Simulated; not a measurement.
# CH6AlFGe: one molecule under many settings

How do the results and run time of CH6AlFGe respond when the settings are drawn wide?

The runs use an electronic-structure code, Gaussian basis; the settings change from run to run.

### 1 The relaxed structure

The structure was relaxed beforehand with PBE0-D4 in a triple-zeta def2 set.

SMILES `[F][AlH][CH2][GeH3]`, 10 atoms, charge 0, spin multiplicity 1.

Atoms are counted from 1 here; the program's logs count them from 0.

Bond lengths: F1–Al2 1.653 Å, Al2–C3 1.931 Å, Al2–H5 1.577 Å, C3–Ge4 1.961 Å, C3–H6 1.095 Å, C3–H7 1.094 Å, Ge4–H8 1.542 Å, Ge4–H9 1.539 Å, Ge4–H10 1.539 Å. Angles: F1–Al2–C3 118.1°, F1–Al2–H5 116.5°, C3–Al2–H5 125.4°, Al2–C3–Ge4 114.2°, Al2–C3–H6 109.9°, Al2–C3–H7 110.6°, Ge4–C3–H6 107.0°, Ge4–C3–H7 106.9°, H6–C3–H7 108.1°, C3–Ge4–H8 110.0°, C3–Ge4–H9 110.0°, C3–Ge4–H10 111.0°, H8–Ge4–H9 108.3°, H8–Ge4–H10 108.5°, H9–Ge4–H10 109.0°.

As a file:

```mol
CH6AlFGe
  3D, bonds by distance, orders not assigned

 10  9  0  0  0  0  0  0  0  0999 V2000
   -1.3056    0.1692    2.5719 F   0  0
   -1.4797    0.4088    0.9457 Al  0  0
    0.1022    0.8006   -0.0905 C   0  0
    1.0748   -0.7882   -0.7017 Ge  0  0
   -2.9405    0.2696    0.3668 H   0  0
   -0.1693    1.3724   -0.9839 H   0  0
    0.8065    1.3996    0.4949 H   0  0
    0.1268   -1.7149   -1.4888 H   0  0
    1.6197   -1.5694    0.5069 H   0  0
    2.2482   -0.3990   -1.6183 H   0  0
  1  2  8  0
  2  3  8  0
  3  4  8  0
  2  5  8  0
  3  6  8  0
  3  7  8  0
  4  8  8  0
  4  9  8  0
  4 10  8  0
M  END
```

### 2 r2SCAN/pcseg-2

Set apart from the defaults: multiplicity 3, atoms shaken by 0.15 Å.

Contents of in.yaml:

```yaml
crystal:
  periodic: [false, false, false]
  atoms:
    - {symbol: F, position_ang: [-1.378902, 0.195019, 2.524907]}
    - {symbol: Al, position_ang: [-1.673474, 0.402024, 0.919047]}
    - {symbol: C, position_ang: [0.146385, 0.829101, -0.033817]}
    - {symbol: Ge, position_ang: [0.974372, -0.745909, -0.547623]}
    - {symbol: H, position_ang: [-3.207317, 0.424933, 0.368620]}
    - {symbol: H, position_ang: [-0.059197, 1.473836, -0.947690]}
    - {symbol: H, position_ang: [0.935092, 1.345142, 0.531190]}
    - {symbol: H, position_ang: [0.266557, -1.665801, -1.805640]}
    - {symbol: H, position_ang: [1.610767, -1.526370, 0.424982]}
    - {symbol: H, position_ang: [2.130865, -0.275133, -1.687993]}
basis:
  gaussian: {orbitals: pcseg-2}
magnetization: {spin_polarized: true, initial_magnetization: 2}
hamiltonian: {xc: {name: r2SCAN}}
```

On the command line:

```bash
$ dft run in.yaml --threads 4 --pin off --events-out ev --progress --plain --max-ram 10444MiB
```

Log:

```text
Functional definition: r2SCAN
  name "r2SCAN"
  cite "Furness, Kaplan, Ning, Perdew & Sun, J. Phys. Chem. Lett. 11, 8208 (2020) doi:10.1021/acs.jpclett.0c02405"
  cite "Furness, Kaplan, Ning, Perdew & Sun, J. Phys. Chem. Lett. 11, 9248 (2020) doi:10.1021/acs.jpclett.0c03077"
  parent r2scan
  parameter k0 = 0.174
  parameter k1 = 0.065
  parameter a1 = 4.9479
  exchange = r2scan_x(k0 = k0, k1 = k1, a1 = a1)
  correlation = r2scan_c
1259 factors; their error is unknown
mean field evaluation 1: about -66949.9326 eV, gradient 5.5e1 eV
mean field evaluation 2: about -66891.1916 eV, gradient 1.1e2 eV
mean field evaluation 4: about -66957.0300 eV, gradient 2.3e1 eV
mean field evaluation 8: about -66963.4035 eV, gradient 1.6e0 eV
mean field evaluation 16: about -66963.3789 eV, gradient 3.7e-3 eV
mean field evaluation 32: about -66959.7778 eV, gradient 1.3e1 eV
mean field -66963.37889049 eV, -2460.8587848169 hartree, gradient 3.5e-5 eV, S^2 2.012060; 6 other end points of the search recorded, 0 dependent functions left out
reference -66963.37892032 eV, -2460.8587859133 hartree; 34, 32 occupied and 187, 189 virtual orbitals, 1259 factors
Total energy: -66963.37892032 eV, -2460.8587859133 hartree
```

Wall time 19 s (4 threads of Arm Neoverse V1, shared host).

⟨S²⟩ 2.012.

### 3 SPW92/def2-TZVPD

Set apart from the defaults: charge +1, multiplicity 2, atoms shaken by 0.15 Å.

Contents of in.yaml:

```yaml
crystal:
  periodic: [false, false, false]
  atoms:
    - {symbol: F, position_ang: [-1.420948, 0.044966, 2.814634]}
    - {symbol: Al, position_ang: [-1.392841, 0.383798, 1.005961]}
    - {symbol: C, position_ang: [0.103719, 0.882423, -0.143034]}
    - {symbol: Ge, position_ang: [0.905900, -0.734251, -0.774906]}
    - {symbol: H, position_ang: [-2.781909, 0.462670, 0.528539]}
    - {symbol: H, position_ang: [-0.380635, 1.463895, -1.163764]}
    - {symbol: H, position_ang: [0.843873, 1.503277, 0.398830]}
    - {symbol: H, position_ang: [0.224699, -1.690026, -1.646777]}
    - {symbol: H, position_ang: [1.524955, -1.390822, 0.571352]}
    - {symbol: H, position_ang: [2.273439, -0.165480, -1.507910]}
basis:
  gaussian: {orbitals: def2-TZVPD}
total_charge: 1
magnetization: {spin_polarized: true, initial_magnetization: 1}
hamiltonian: {xc: {name: SPW92}}
```

Same command.

Log:

```text
Functional definition: SPW92
  name "SPW92"
  cite "Dirac, Proc. Camb. Phil. Soc. 26, 376 (1930) doi:10.1017/S0305004100016108"
  cite "Slater, Phys. Rev. 81, 385 (1951) doi:10.1103/PhysRev.81.385"
  cite "Perdew & Wang, Phys. Rev. B 45, 13244 (1992) doi:10.1103/PhysRevB.45.13244"
  exchange = slater_x
  correlation = pw_c
1314 factors; their error is unknown
mean field evaluation 1: about -66790.6285 eV, gradient 8.2e1 eV
mean field evaluation 2: about -66405.6262 eV, gradient 1.9e2 eV
mean field evaluation 4: about -66813.2050 eV, gradient 2.5e1 eV
mean field evaluation 8: about -66816.4162 eV, gradient 4.0e0 eV
mean field evaluation 16: about -66816.5530 eV, gradient 2.8e-3 eV
mean field evaluation 32: about -66816.3370 eV, gradient 1.0e0 eV
mean field -66816.55299975 eV, -2455.4630328547 hartree, gradient 1.4e-5 eV, S^2 0.753243; 6 other end points of the search recorded, 0 dependent functions left out
reference -66816.55305184 eV, -2455.4630347687 hartree; 33, 32 occupied and 195, 196 virtual orbitals, 1314 factors
Total energy: -66816.55305184 eV, -2455.4630347687 hartree
```

It took 6 s on 4 threads of Arm Neoverse V1, shared host.

⟨S²⟩ 0.753.

### 4 SVWN5/ANO-RCC-VTZP

Set apart from the defaults: density fitting with def2-universal-jkfit.

Contents of in.yaml:

```yaml
crystal:
  periodic: [false, false, false]
  atoms:
    - {symbol: F, position_ang: [-1.305600, 0.169180, 2.571906]}
    - {symbol: Al, position_ang: [-1.479717, 0.408835, 0.945715]}
    - {symbol: C, position_ang: [0.102250, 0.800650, -0.090534]}
    - {symbol: Ge, position_ang: [1.074807, -0.788189, -0.701711]}
    - {symbol: H, position_ang: [-2.940477, 0.269649, 0.366802]}
    - {symbol: H, position_ang: [-0.169275, 1.372361, -0.983853]}
    - {symbol: H, position_ang: [0.806531, 1.399596, 0.494935]}
    - {symbol: H, position_ang: [0.126772, -1.714870, -1.488822]}
    - {symbol: H, position_ang: [1.619656, -1.569410, 0.506854]}
    - {symbol: H, position_ang: [2.248152, -0.399003, -1.618293]}
basis:
  gaussian: {orbitals: ANO-RCC-VTZP, fitting: {mean_field: def2-universal-jkfit}}
hamiltonian: {xc: {name: SVWN5}}
```

Launched as before.

Log:

```text
Functional definition: SVWN5
  name "SVWN5"
  cite "Dirac, Proc. Camb. Phil. Soc. 26, 376 (1930) doi:10.1017/S0305004100016108"
  cite "Slater, Phys. Rev. 81, 385 (1951) doi:10.1103/PhysRev.81.385"
  cite "Vosko, Wilk & Nusair, Can. J. Phys. 58, 1200 (1980) doi:10.1139/p80-159"
  exchange = slater_x
  correlation = vwn5_c
654 factors; integrals over basis functions are off by at most 9.9e-1 eV
mean field evaluation 1: about -67420.3923 eV, gradient 8.0e1 eV
mean field evaluation 2: about -67385.9019 eV, gradient 1.4e2 eV
mean field evaluation 4: about -67432.6319 eV, gradient 1.6e1 eV
mean field evaluation 8: about -67433.1012 eV, gradient 7.4e-2 eV
mean field -67433.10357191 eV, -2478.1208484685 hartree, gradient 8.7e-5 eV, S^2 0.000000; 0 other end points of the search recorded, 0 dependent functions left out
reference -67433.10365141 eV, -2478.1208513901 hartree; 33, 33 occupied and 188, 188 virtual orbitals, 654 factors
Total energy: -67433.10365141 eV, -2478.1208513901 hartree
Relativity: scalar
```

It took 2.5 s on 4 threads of Arm Neoverse V1, shared host.

### 5 CAM-B3LYP/def2-mTZVPP

Set apart from the defaults: high accuracy.

Changes to in.yaml since step 4:

```diff
@@ -14,3 +14,5 @@
 basis:
-  gaussian: {orbitals: ANO-RCC-VTZP, fitting: {mean_field: def2-universal-jkfit}}
-hamiltonian: {xc: {name: SVWN5}}
+  gaussian: {orbitals: def2-mTZVPP}
+hamiltonian: {xc: {name: CAM-B3LYP}}
+accuracy: high
+output: {forces: true}
```

Launched as before.

Log:

```text
Functional definition: CAM-B3LYP
  name "CAM-B3LYP"
  cite "Yanai, Tew & Handy, Chem. Phys. Lett. 393, 51 (2004) doi:10.1016/j.cplett.2004.06.011"
  cite "Iikura, Tsuneda, Yanai & Hirao, J. Chem. Phys. 115, 3540 (2001) doi:10.1063/1.1383587"
  cite "Becke, Phys. Rev. A 38, 3098 (1988) doi:10.1103/PhysRevA.38.3098"
  cite "Lee, Yang & Parr, Phys. Rev. B 37, 785 (1988) doi:10.1103/PhysRevB.37.785"
  cite "Vosko, Wilk & Nusair, Can. J. Phys. 58, 1200 (1980) doi:10.1139/p80-159"
  parameter alpha = 0.19
  parameter beta = 0.46
  parameter omega = 0.33/bohr
  parameter ac = 0.81
  # Exact exchange under (alpha + beta erf(omega r))/r, Becke's under what is left of 1/r.
  exchange = (1 - alpha - beta)*b88_x + beta*b88_x_sr(omega) + alpha*exact_x + beta*exact_x_lr(omega)
  correlation = (1 - ac)*vwn5_c + ac*lyp_c
2741 factors; integrals over basis functions are off by at most 1.2e-8 eV
521 factors; integrals over basis functions are off by at most 2.3e-9 eV
mean field evaluation 1: about -66966.2153 eV, gradient 6.0e1 eV
mean field evaluation 2: about -66963.6164 eV, gradient 7.3e1 eV
mean field evaluation 4: about -66972.3810 eV, gradient 3.1e0 eV
mean field evaluation 8: about -66972.4873 eV, gradient 1.4e-1 eV
mean field evaluation 16: about -66972.4874 eV, gradient 2.2e-5 eV
mean field -66972.48737094 eV, -2461.1935152995 hartree, gradient 9.6e-8 eV, S^2 0.000000; 0 other end points of the search recorded, 0 dependent functions left out
the calculation of the forces begins
reference -66972.48739368 eV, -2461.1935161355 hartree; 33, 33 occupied and 98, 98 virtual orbitals, 2741 factors
Total energy: -66972.48739368 eV, -2461.1935161355 hartree
Atom 0 at    -1.305600     0.169180     2.571906 Å, force     0.016652    -0.032267     0.195751 eV/Å
Atom 1 at    -1.479717     0.408835     0.945715 Å, force    -0.132649     0.046080    -0.256618 eV/Å
Atom 2 at     0.102250     0.800650    -0.090534 Å, force    -0.033025     0.047871     0.018978 eV/Å
Atom 3 at     1.074807    -0.788189    -0.701711 Å, force     0.118075    -0.165831    -0.068451 eV/Å
Atom 4 at    -2.940477     0.269649     0.366802 Å, force     0.113696     0.008197     0.057965 eV/Å
Atom 5 at    -0.169275     1.372361    -0.983853 Å, force     0.022980     0.002773     0.053166 eV/Å
Atom 6 at     0.806531     1.399596     0.494935 Å, force    -0.042204    -0.004157    -0.040687 eV/Å
Atom 7 at     0.126772    -1.714870    -1.488822 Å, force     0.085876     0.074031     0.067241 eV/Å
Atom 8 at     1.619656    -1.569410     0.506854 Å, force    -0.043888     0.061313    -0.109888 eV/Å
Atom 9 at     2.248152    -0.399003    -1.618293 Å, force    -0.105513    -0.038010     0.082544 eV/Å
Dipole moment:     0.068072     0.175865    -0.337761 e Å
```

Wall time 7.5 s (4 threads of Arm Neoverse V1, shared host); peak memory 0.72 GiB.

Largest force 0.293 eV/Å, dipole 1.86 D.

### 6 B2GP-PLYP/cc-pVTZ

Changes to in.yaml since step 5:

```diff
@@ -14,5 +14,4 @@
 basis:
-  gaussian: {orbitals: def2-mTZVPP}
-hamiltonian: {xc: {name: CAM-B3LYP}}
-accuracy: high
+  gaussian: {orbitals: cc-pVTZ}
+hamiltonian: {xc: {name: B2GP-PLYP}}
 output: {forces: true}
```

Same command.

Log:

```text
Functional definition: B2GP-PLYP
  name "B2GP-PLYP"
  cite "Karton, Tarnopolsky, Lamère, Schatz & Martin, J. Phys. Chem. A 112, 12868 (2008) doi:10.1021/jp801805p"
  cite "Becke, Phys. Rev. A 38, 3098 (1988) doi:10.1103/PhysRevA.38.3098"
  cite "Lee, Yang & Parr, Phys. Rev. B 37, 785 (1988) doi:10.1103/PhysRevB.37.785"
  parameter a = 0.65
  parameter c = 0.36
  exchange = (1 - a)*b88_x + a*exact_x
  correlation = (1 - c)*lyp_c + c*(mp2_os + mp2_ss)
1302 factors; integrals over basis functions are off by at most 1.5e-3 eV
mean field evaluation 1: about -66937.2108 eV, gradient 4.9e1 eV
mean field evaluation 2: about -66937.2904 eV, gradient 4.9e1 eV
mean field evaluation 4: about -66941.7812 eV, gradient 3.2e0 eV
mean field evaluation 8: about -66941.8105 eV, gradient 2.6e-1 eV
mean field evaluation 16: about -66941.8107 eV, gradient 3.6e-5 eV
mean field -66941.81068765 eV, -2460.0661679822 hartree, gradient 7.9e-6 eV, S^2 0.000000; 0 other end points of the search recorded, 0 dependent functions left out
16 core orbitals not correlated: weight in the atoms' cores, before any rotation towards them, 1.000 or more for the frozen orbitals, at most 0.000 for the correlated occupied ones
reference -66941.81082738 eV, -2460.0661731171 hartree; 17, 17 occupied and 188, 188 virtual orbitals, 1302 factors
second order -22.48121160 eV of doubles, -0.00000000 eV of singles
the calculation of the forces begins
Total energy: -66949.90406356 eV, -2460.3635940608 hartree
Atom 0 at    -1.305600     0.169180     2.571906 Å, force     0.025565    -0.046036     0.310084 eV/Å
Atom 1 at    -1.479717     0.408835     0.945715 Å, force    -0.207810     0.038934    -0.275460 eV/Å
Atom 2 at     0.102250     0.800650    -0.090534 Å, force     0.122851     0.108126    -0.092431 eV/Å
Atom 3 at     1.074807    -0.788189    -0.701711 Å, force     0.107955    -0.109817    -0.073475 eV/Å
Atom 4 at    -2.940477     0.269649     0.366802 Å, force     0.096032     0.008065     0.034100 eV/Å
Atom 5 at    -0.169275     1.372361    -0.983853 Å, force     0.051754    -0.074839     0.122220 eV/Å
Atom 6 at     0.806531     1.399596     0.494935 Å, force    -0.094658    -0.080546    -0.091714 eV/Å
Atom 7 at     0.126772    -1.714870    -1.488822 Å, force     0.121681     0.117246     0.102297 eV/Å
Atom 8 at     1.619656    -1.569410     0.506854 Å, force    -0.070364     0.098431    -0.156390 eV/Å
Atom 9 at     2.248152    -0.399003    -1.618293 Å, force    -0.153006    -0.059564     0.120770 eV/Å
Dipole moment:     0.073186     0.200813    -0.306598 e Å
```

Run time: 15 s. Hardware: 4 threads of Arm Neoverse V1, shared host; peak memory 0.72 GiB.

Largest force 0.347 eV/Å, dipole 1.80 D.

[end of part 1 of 2]
